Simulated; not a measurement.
# Rh: element swaps in one structure, part 2 of 4

Aim: put other elements on the sites of Rh (Rh → Ir; Rh → Ru), relax each crystal within the symmetry of the start, and see how size, gap and stability follow.

DFT PBEsol, scalar-relativistic, plane waves, PAW.

## Step 5: Relaxing cell and atoms (Ir)

input.yaml

```yaml
crystal:
  lattice:
    - [2.7111667699, 0.0, 0.0]
    - [-1.355583385, 2.3479392966, 0.0]
    - [0.0, 0.0, 8.8516685135]
  atoms:
    - { symbol: Ir, position: [0.0, 0.0, 0.0] }
    - { symbol: Ir, position: [0.3333333333, 0.6666666667, 0.25] }
    - { symbol: Ir, position: [0.0, 0.0, 0.5] }
    - { symbol: Ir, position: [0.6666666667, 0.3333333333, 0.75] }
basis:
  ecutwfc: 420
kpoints:
  mp_grid: { grid: [18, 18, 6] }
hamiltonian:
  xc: pbesol
scf:
  occupations: { method: gaussian, width: 0.1 }
output:
  forces: true
  stress: true
  eigenvalues: true
relax:
  adjacent_minimum: "off"
  f_tol: 0.01
  max_steps: 60
  cell: { stress_tol: 0.1 }
```

Launch:

```console
> dft run input.yaml --threads 1 --pin off --max-ram 2560MiB --backend cpu --events-out ev --progress --plain --runs-dir out
```

The program printed:

```text
Warning: RAYON_NUM_THREADS=1 ignored (pool sized by the plan → 1); use --threads N
Engine: dft, x86_64-unknown-linux-gnu
Pseudopotentials: kind: paw
Pseudopotential: Ir, paw, valence charge 17, recommended cutoff 420 eV (normal), Ir.paw
Functional definition: PBEsol
  exchange = pbesol_x
  correlation = pbesol_c
Crystal: 4 atoms, lattice volume = 56.347 Å³
Basis set: ecut = 420 eV, 1091 PW (Γ), exchange–correlation on 40×40×120 points (8 copies of the dense FFT grid, shifted against one another)
Bands: 41, of which v1, the nominal top of the filled ones, is band 34 counted from 1 (33 counted from 0)
Symmetry: 24 space group operations
Space group: P63/mmc (ITA 194), of the structure as read, at distance tolerance 3.8e-5 Å
k-points: 148 of 1944
Non-local potential: Ir, projectors of the file, l = 0: 3, l = 1: 2, l = 2: 2, l = 3: 1
PAW form: soft (Blöchl's): semilocal exchange-correlation on the pseudo side does not see the compensation charge
PAW frozen core: Ir, regenerated for the run's functional, and the local potential with it (the file was generated under x = pbe(κ = 0.804, μ = 0.2195149727645171), c = pbe(β = 0.06672455060314922))
PAW one-centre angular grid: Ir, 590 points (default); XC on 64 Gauss nodes
Initial density: superposition of atomic densities (neutral atoms: chi_scale 0, normalization atom), corrected by the library's trained network
Initial wavefunctions: pseudopotential atomic-orbital guess
Functional: x = pbesol(κ = 0.804, μ = 0.12345679012345678), c = pbesol(β = 0.046)
SCF iter   1: F=—  HF=-47196.008539 eV  |F-HF|=—  |Δ(HF+E_count)|=         —  Δρ=9.02e-3  dr2=2.27e-2  ethr=1.77e-3  ⟨swp⟩=5.6  Hψ=20482  notcnv=0  defer=9
preconditioner: auto → Kerker (q_TF=auto, 2.815 Å⁻¹)  [metal: Δε(μ)=0.011 eV  Ē_g=7.260 eV  σ=0.100 eV  W_gap=0.06  n_scr=24 (ndim 8)  ℏωp=29.7 eV  f_vac=0.000  D(μ)=3.71/eV (n_scr^D=50)]
SCF iter   2: F=—  HF=-47196.007784 eV  |F-HF|=—  |Δ(HF+E_count)|=   7.55e-4  Δρ=4.91e-3  dr2=6.51e-3  ethr=3.34e-5  ⟨swp⟩=2.1  Hψ=8883  notcnv=0  defer=12
SCF iter   3: F=—  HF=-47196.007025 eV  |F-HF|=—  |Δ(HF+E_count)|=   7.59e-4  Δρ=5.10e-4  dr2=8.28e-5  ethr=9.58e-6  ⟨swp⟩=2.0  Hψ=8484  notcnv=0  defer=12
SCF iter   4: F=—  HF=-47196.006995 eV  |F-HF|=—  |Δ(HF+E_count)|=   3.04e-5  Δρ=8.55e-5  dr2=4.84e-6  ethr=1.22e-7  ⟨swp⟩=2.4  Hψ=10259  notcnv=0  defer=12
SCF iter   5: F=—  HF=-47196.006994 eV  |F-HF|=—  |Δ(HF+E_count)|=   6.36e-7  Δρ=2.31e-5  dr2=3.14e-7  ethr=7.12e-9  ⟨swp⟩=2.2  Hψ=8346  notcnv=0  defer=12
SCF iter   6: F=-47196.006994 eV  HF=-47196.006994 eV  |F-HF|=7.81e-9  |Δ(HF+E_count)|=   5.19e-8  Δρ=3.65e-6  dr2=1.09e-8  ethr=1.47e-10  ⟨swp⟩=6.1  Hψ=20955  notcnv=0
SCF 1 converged in 6 iterations: F = -47196.006994 eV  dr2 = 1.09e-8
relax step   1: F+E_penalty+E_count = -47196.00699407 eV  Δ(F+E_penalty+E_count) = +0.000e0 eV  max|allowed force component| = 3.469e-17 eV/Å  Δτ_max = 0.0000 Å  P = -0.309 GPa  Ω = 56.347 Å³  (6 SCF iters, dr2 threshold 1.00e-7 eV, accepted)
Crystal: 4 atoms, lattice volume = 56.212 Å³
Initial density: handed on by an earlier stage of this run
Initial wavefunctions: those handed on with the density
iter 1 solved again at ethr=7.29e-9 eV; its pass at ethr=3.10e-3 eV (dr2=4.95e-6 eV) is discarded
SCF iter   1: F=—  HF=-47196.006963 eV  |F-HF|=—  |Δ(HF+E_count)|=         —  Δρ=1.30e-4  dr2=5.12e-6  ethr=7.29e-9  ⟨swp⟩=3.0  Hψ=28857  notcnv=0
preconditioner: auto → Kerker (q_TF=auto, 2.816 Å⁻¹)  [metal: Δε(μ)=0.009 eV  Ē_g=7.272 eV  σ=0.100 eV  W_gap=0.05  n_scr=24 (ndim 8)  ℏωp=29.7 eV  f_vac=0.000  D(μ)=3.73/eV (n_scr^D=50)]
SCF iter   2: F=—  HF=-47196.006923 eV  |F-HF|=—  |Δ(HF+E_count)|=   3.96e-5  Δρ=7.42e-5  dr2=1.69e-6  ethr=7.29e-9  ⟨swp⟩=1.0  Hψ=6070  notcnv=0
iter 3 did not close the SCF: its close was put off for the readings that it lacked (scf_convergence_deferred on its scf_iter line)
SCF iter   3: F=-47196.006923 eV  HF=-47196.006923 eV  |F-HF|=1.69e-8  |Δ(HF+E_count)|=   8.36e-8  Δρ=7.32e-6  dr2=3.04e-8  ethr=2.49e-9  ⟨swp⟩=2.1  Hψ=8375  notcnv=0
iter 4 did not close the SCF: its close was put off for the readings that it lacked (scf_convergence_deferred on its scf_iter line)
SCF iter   4: F=-47196.006923 eV  HF=-47196.006923 eV  |F-HF|=1.28e-9  |Δ(HF+E_count)|=   6.23e-9  Δρ=1.46e-6  dr2=1.80e-9  ethr=4.47e-11  ⟨swp⟩=2.3  Hψ=9147  notcnv=0
iter 5 did not close the SCF: its close was put off for the readings that it lacked (scf_convergence_deferred on its scf_iter line)
SCF iter   5: F=-47196.006923 eV  HF=-47196.006923 eV  |F-HF|=5.82e-11  |Δ(HF+E_count)|=  3.71e-10  Δρ=2.73e-7  dr2=7.54e-11  ethr=2.64e-12  ⟨swp⟩=2.3  Hψ=8078  notcnv=0
SCF iter   6: F=-47196.006923 eV  HF=-47196.006923 eV  |F-HF|=1.46e-11  |Δ(HF+E_count)|=    0.00e0  Δρ=5.47e-8  dr2=2.82e-12  ethr=1.00e-12  ⟨swp⟩=1.0  Hψ=12728  notcnv=0
SCF 2 converged in 6 iterations: F = -47196.006923 eV  dr2 = 2.82e-12
relax step   2: F+E_penalty+E_count = -47196.00692297 eV  Δ(F+E_penalty+E_count) = +7.110e-5 eV  max|allowed force component| = 9.136e-17 eV/Å  Δτ_max = 0.0000 Å  P = +0.615 GPa  Ω = 56.212 Å³  energy of the carried Pulay correction = +5.812e-5 eV  (6 SCF iters, dr2 threshold 4.00e-7 eV, rejected (line search))
Crystal: 4 atoms, lattice volume = 56.301 Å³
iter 1 solved again at ethr=2.74e-9 eV; its pass at ethr=3.10e-3 eV (dr2=1.86e-6 eV) is discarded
SCF iter   1: F=—  HF=-47196.007103 eV  |F-HF|=—  |Δ(HF+E_count)|=         —  Δρ=8.32e-5  dr2=2.12e-6  ethr=2.74e-9  ⟨swp⟩=3.0  Hψ=29022  notcnv=0
preconditioner: auto → Kerker (q_TF=auto, 2.816 Å⁻¹)  [metal: Δε(μ)=0.010 eV  Ē_g=7.256 eV  σ=0.100 eV  W_gap=0.06  n_scr=24 (ndim 8)  ℏωp=29.7 eV  f_vac=0.000  D(μ)=3.75/eV (n_scr^D=50)]
SCF iter   2: F=—  HF=-47196.007064 eV  |F-HF|=—  |Δ(HF+E_count)|=   3.95e-5  Δρ=4.74e-5  dr2=6.80e-7  ethr=2.74e-9  ⟨swp⟩=1.0  Hψ=6069  notcnv=0
SCF iter   3: F=—  HF=-47196.007064 eV  |F-HF|=—  |Δ(HF+E_count)|=   2.44e-8  Δρ=4.67e-6  dr2=1.09e-8  ethr=9.99e-10  ⟨swp⟩=2.1  Hψ=8360  notcnv=0
SCF iter   4: F=—  HF=-47196.007064 eV  |F-HF|=—  |Δ(HF+E_count)|=   2.36e-9  Δρ=9.20e-7  dr2=6.58e-10  ethr=1.60e-11  ⟨swp⟩=2.5  Hψ=9615  notcnv=0
iter 5 did not close the SCF: its close was put off for the readings that it lacked (scf_convergence_deferred on its scf_iter line)
SCF iter   5: F=-47196.007064 eV  HF=-47196.007064 eV  |F-HF|=1.46e-11  |Δ(HF+E_count)|=  1.46e-10  Δρ=1.64e-7  dr2=2.79e-11  ethr=1.00e-12  ⟨swp⟩=2.3  Hψ=7811  notcnv=0
SCF iter   6: F=-47196.007064 eV  HF=-47196.007064 eV  |F-HF|=7.28e-12  |Δ(HF+E_count)|=  7.28e-12  Δρ=3.63e-8  dr2=1.18e-12  ethr=1.00e-12  ⟨swp⟩=2.1  Hψ=17334  notcnv=0
SCF 3 converged in 6 iterations: F = -47196.007064 eV  dr2 = 1.18e-12
relax step   3: F+E_penalty+E_count = -47196.00706395 eV  Δ(F+E_penalty+E_count) = -6.988e-5 eV  max|allowed force component| = 9.946e-17 eV/Å  Δτ_max = 0.0000 Å  P = +0.001 GPa  Ω = 56.301 Å³  energy of the carried Pulay correction = +1.957e-5 eV  (6 SCF iters, accepted)
Initial wavefunctions: pseudopotential atomic-orbital guess (no wavefunctions were taken with the density)
iter 1 solved again at ethr=3.20e-8 eV; its pass at ethr=3.10e-3 eV (dr2=2.17e-5 eV) is discarded
SCF iter   1: F=—  HF=-47196.007087 eV  |F-HF|=—  |Δ(HF+E_count)|=         —  Δρ=2.50e-6  dr2=5.81e-10  ethr=3.20e-8  ⟨swp⟩=3.9  Hψ=35876  notcnv=0
eigensolver tolerance schedule: the retry pair's looser diagonalisation over-reported the residual by 37382.96 of it (diagonalisation noise at 0.63 of the residual, at the tolerance the schedule requests for it); recorded, not acted on — ethr = c·dr2/N_el stays at c = 1.0e-1
SCF iter   2: F=—  HF=-47196.007045 eV  |F-HF|=—  |Δ(HF+E_count)|=   4.18e-5  Δρ=1.31e-6  dr2=1.55e-10  ethr=1.00e-12  ⟨swp⟩=3.2  Hψ=14976  notcnv=0
iter 3 did not close the SCF: its close was put off for the readings that it lacked (scf_convergence_deferred on its scf_iter line)
SCF iter   3: F=-47196.007045 eV  HF=-47196.007045 eV  |F-HF|=7.28e-12  |Δ(HF+E_count)|=  7.28e-12  Δρ=1.63e-7  dr2=4.42e-12  ethr=1.00e-12  ⟨swp⟩=1.0  Hψ=6068  notcnv=0
iter 4 did not close the SCF: its close was put off for the readings that it lacked (scf_convergence_deferred on its scf_iter line)
SCF iter   4: F=-47196.007045 eV  HF=-47196.007045 eV  |F-HF|=7.28e-12  |Δ(HF+E_count)|=  2.18e-11  Δρ=5.20e-8  dr2=6.40e-13  ethr=1.00e-12  ⟨swp⟩=1.0  Hψ=6068  notcnv=0
iter 5 did not close the SCF: its close was put off for the readings that it lacked (scf_convergence_deferred on its scf_iter line)
SCF iter   5: F=-47196.007045 eV  HF=-47196.007045 eV  |F-HF|=1.46e-11  |Δ(HF+E_count)|=  7.28e-12  Δρ=1.06e-8  dr2=4.24e-14  ethr=1.00e-12  ⟨swp⟩=1.0  Hψ=6068  notcnv=0
iter 6 did not close the SCF: its close was put off for the readings that it lacked (scf_convergence_deferred on its scf_iter line)
SCF iter   6: F=-47196.007045 eV  HF=-47196.007045 eV  |F-HF|=2.91e-11  |Δ(HF+E_count)|=  2.91e-11  Δρ=1.88e-9  dr2=1.17e-15  ethr=1.00e-12  ⟨swp⟩=1.0  Hψ=6068  notcnv=0
SCF iter   7: F=-47196.007045 eV  HF=-47196.007045 eV  |F-HF|=7.28e-12  |Δ(HF+E_count)|=  1.46e-11  Δρ=6.64e-10  dr2=2.08e-16  ethr=1.00e-12  ⟨swp⟩=1.0  Hψ=12728  notcnv=0
SCF 4 converged in 7 iterations: F = -47196.007045 eV  dr2 = 2.08e-16
relax step   4: F+E_penalty+E_count = -47196.00704545 eV  Δ(F+E_penalty+E_count) = +1.850e-5 eV  max|allowed force component| = 6.939e-17 eV/Å  Δτ_max = 0.0000 Å  P = +0.001 GPa  Ω = 56.301 Å³  stress off target by 4.74e-3 GPa  SCF on the basis re-selected at this cell (its energy is not comparable with the rows above)  (7 SCF iters)
basis re-selected at this cell: Δ(F+E_penalty+E_count) = +1.850e-5 eV, ΔP = +0.001 GPa vs the last step (what re-selecting the basis moved, of the pressure what is left beyond the Pulay correction that the steps carried, after the strain that the cell walked since its last selection, with what the two solves' SCF thresholds leave and, on support functions, any second-order correction that the steps lacked; it is no measure of the basis error at this ecutwfc). This SCF's stress stands 4.74e-3 GPa from its target on what of the cell is left free (relax.cell.stress_tol is 1.00e-1 GPa) and its largest allowed force component is 6.94e-17 eV/Å (relax.f_tol is 1.00e-2 eV/Å): within both
SCF converged after 7 iterations
Free energy (F): -47196.007045 eV
Harris-Foulkes:  -47196.007045 eV  (|F-HF|=7.28e-12)
Internal energy: -47195.988309 eV  (E = F + TS)
E sigma→0 (E₀):  -47195.997677 eV
Entropy (-TS):   -0.018736 eV (-4.684 meV/atom)
Fermi energy:    25.847532 eV
--- Per-component energies (eV) ---
  E_band       = -331.896722
  E_kinetic    = 2493.866906
  E_local      = -4241.556642  (includes V_loc(G=0)·N_el)
  E_nonlocal   = 303.176263
  E_hartree    = 1625.080565
  E_xc         = -1066.590759
  E_vxc        = -1199.567709  (∫ρ·V_xc dr)
  E_paw        = -36354.881491  (= ΣΔE_a)
  E_vpaw       = -937.976878  (= ΣTr[D̂ρ^β])
  E_aug_tail   = 0.000209  (compensation charges beyond the density's cutoff)
  E_ewald      = -9956.144499
  E_core_change = 1.061139  (= ΣΔE_core)
  E_smearing   = -0.018736  (= −TS)
  E_closure    = 0.000000  (closes the sum)
  Σ components = -47196.007045   (vs F -47196.007045, Δ=0.00e0)
--- Forces (eV/Å), atoms counted from 1 ---
  atom   1  Ir     0.00000000     0.00000000     0.00000000
  atom   2  Ir    -0.00000000     0.00000000     0.00000000
  atom   3  Ir     0.00000000    -0.00000000    -0.00000000
  atom   4  Ir     0.00000000    -0.00000000    -0.00000000
  max |Σ_I F_I| component: 1.85e-17 eV/Å
--- Stress (GPa, compression-positive) ---
        0.004325      -0.000000      -0.000000
       -0.000000       0.004325       0.000000
       -0.000000       0.000000      -0.004738
  P = ⅓ Tr σ = 0.0013 GPa (0.013 kbar)
--- Band table (eV; the first three rows and the last of 148) ---
  k-point 0: bands = ["-67.0908", "-67.0676", "-67.0413", "-67.0180", "-24.3434", "-23.9489", "-23.9473", "-23.6484", "-23.6484", "-23.6085", "-23.6085", "-23.5676", "-23.5676", "-23.5355", "-23.5272", "-23.5272", "14.5826", "16.7938", "16.8359", "17.6241", "21.3599", "21.4079", "21.7870", "21.7870", "21.8611", "21.8611", "21.8763", "22.3154", "22.3154", "22.4766", "22.4766", "24.0258", "24.0258", "24.7813", "24.7813", "24.9887", "25.4977", "25.4977", "26.5547", "26.5547", "33.0377"]
  k-point 1: bands = ["-67.0897", "-67.0703", "-67.0386", "-67.0191", "-24.3302", "-24.0520", "-23.8430", "-23.6466", "-23.6466", "-23.6133", "-23.6133", "-23.5628", "-23.5628", "-23.5498", "-23.5291", "-23.5291", "14.6614", "16.2859", "17.2373", "17.6284", "21.3245", "21.6836", "21.8115", "21.8115", "21.8361", "21.8894", "21.8894", "22.2739", "22.2739", "22.4285", "22.4285", "24.0871", "24.0871", "24.6887", "24.7358", "24.7358", "25.5789", "25.5789", "26.4899", "26.4899", "33.4346"]
  k-point 2: bands = ["-67.0866", "-67.0759", "-67.0330", "-67.0222", "-24.2914", "-24.1478", "-23.7441", "-23.6413", "-23.6413", "-23.6231", "-23.6231", "-23.5918", "-23.5529", "-23.5529", "-23.5344", "-23.5344", "14.8932", "15.7438", "17.4941", "17.6322", "21.4157", "21.7249", "21.8798", "21.8798", "21.9590", "21.9590", "22.1849", "22.1849", "22.2645", "22.3096", "22.3096", "23.9530", "24.2422", "24.2422", "24.6111", "24.6111", "25.7889", "25.7889", "26.3103", "26.3103", "34.4609"]
  k-point 147: bands = ["-67.0171", "-67.0171", "-66.9908", "-66.9908", "-24.1488", "-24.1488", "-24.1341", "-24.1341", "-23.9991", "-23.9991", "-23.9990", "-23.9990", "-23.7561", "-23.7561", "-23.7377", "-23.7377", "19.2117", "19.2117", "19.7521", "19.7521", "20.2408", "20.2408", "20.5643", "20.5643", "21.6350", "21.6350", "21.6396", "21.6396", "23.4730", "23.4730", "24.4135", "24.4135", "26.0997", "26.0997", "26.4113", "26.4113", "31.1836", "31.1836", "31.8813", "31.8813", "32.4884"]
--- Relaxed structure (3 steps of the walk, 2 accepted, 1 SCFs on fresh bases) ---
  F+E_penalty+E_count = -47196.00704545 eV   max|allowed force component| = 6.939e-17 eV/Å   (the final SCF, on the basis selected at the relaxed cell)
  cell:  # Å, volume = 56.3013 Å³
    - [2.710727443551582, 2.886290740551545e-11, -3.230297580702832e-20]
    - [-1.355363721800787, 2.3475588288368865, 1.615148790381313e-20]
    - [-1.0546574892394956e-19, 3.853851483860776e-33, 8.847403160728138]
  atoms:
    - { symbol: Ir, position: [1.496586242851673e-35, -4.998483400165388e-35, 1.6290033170690007e-37] }
    - { symbol: Ir, position: [0.33333333333333337, 0.6666666666666669, 0.25000000000000006] }
    - { symbol: Ir, position: [2.407412430484045e-35, -4.998483400172331e-35, 0.5000000000000001] }
    - { symbol: Ir, position: [0.666666666666667, 0.33333333333333337, 0.7500000000000001] }
```

Run time: 70 s. Hardware: 1 thread of Intel Xeon Platinum 8259CL at 2.50GHz (Skylake/Cascade Lake), shared host; peak memory 0.56 GiB.

Step by step:

```
step  energy from step 1 (eV/cell)  largest force component (eV/Å)  pressure (GPa)  volume (Å³)
   1                        0.0000                          0.0000           -0.31        56.35
   2                        0.0001                          0.0000            0.62        56.21
   3                       -0.0001                          0.0000            0.00        56.30
   4                       -0.0001                          0.0000            0.00        56.30
```

Step 1 is the start. Step 4 repeats the geometry before it on a plane-wave basis chosen anew for that cell, so its energy need not be comparable with the rows above. Step 2 was tried and not accepted.

|  | before | after | change |
| --- | --- | --- | --- |
| a (Å) | 2.711 | 2.711 | 0.0 % |
| b (Å) | 2.711 | 2.711 | 0.0 % |
| c (Å) | 8.852 | 8.847 | 0.0 % |
| volume (Å³/atom) | 14.09 | 14.08 | -0.1 % |
| shortest distance (Å) | 2.711 | 2.710 | 0.0 % |
| space group (0.01 Å) | P6_3/mmc | P6_3/mmc | same |

Forces and stress were held to the start's 24 operations: a distortion of lower symmetry was not tested.

## Step 6: The substitution Rh → Ru

Ru starts from the relaxed positions of Rh, with all lengths scaled by 1.019, a guess from tabulated radii.

## Step 7: A first look at the start (Ru)

input.yaml

```yaml
crystal:
  lattice:
    - [2.7265753519, 0.0, 0.0]
    - [-1.363287676, 2.3612835201, 0.0]
    - [0.0, 0.0, 8.8939686287]
  atoms:
    - { symbol: Ru, position: [0.0, 0.0, 0.0] }
    - { symbol: Ru, position: [0.3333333333, 0.6666666667, 0.25] }
    - { symbol: Ru, position: [0.0, 0.0, 0.5] }
    - { symbol: Ru, position: [0.6666666667, 0.3333333333, 0.75] }
basis:
  ecutwfc: 420
kpoints:
  mp_grid: { grid: [6, 6, 2] }
hamiltonian:
  xc: pbesol
scf:
  occupations: { method: gaussian, width: 0.1 }
output:
  forces: true
  stress: true
  eigenvalues: true
```

Launch:

```console
> dft run input.yaml --threads 1 --pin off --max-ram 2560MiB --backend cpu --events-out ev --progress --plain --runs-dir out
```

The program printed, shortened:

```text
[...]
SCF converged after 6 iterations
Free energy (F): -23265.348301 eV
[...]
E sigma→0 (E₀):  -23265.323089 eV
Entropy (-TS):   -0.050424 eV (-12.606 meV/atom)
Fermi energy:    21.940557 eV
[...]
--- Forces (eV/Å), atoms counted from 1 ---
  atom   1  Ru    -0.00000000     0.00000000     0.00000000
  atom   2  Ru     0.00000000     0.00000000     0.00000000
  atom   3  Ru     0.00000000     0.00000000     0.00000000
  atom   4  Ru    -0.00000000     0.00000000     0.00000000
[...]
--- Stress (GPa, compression-positive) ---
      -17.073904       0.000000       0.000000
       -0.000000     -17.073904       0.000000
        0.000000       0.000000     -23.789357
  P = ⅓ Tr σ = -19.3124 GPa (-193.124 kbar)
--- Band table (eV; the first three rows and the last of 14) ---
[...]
```

Wall time 1.6 s (1 thread of Intel Xeon Platinum 8259CL at 2.50GHz (Skylake/Cascade Lake), shared host); peak memory 0.36 GiB.

From the probe: pressure -19.3 GPa, largest force 0.00 eV/Å, gap on this mesh none (metal). Stress or forces are large, so a loose relaxation on a coarse mesh comes first.

(Part 2 of 4 ends here.)
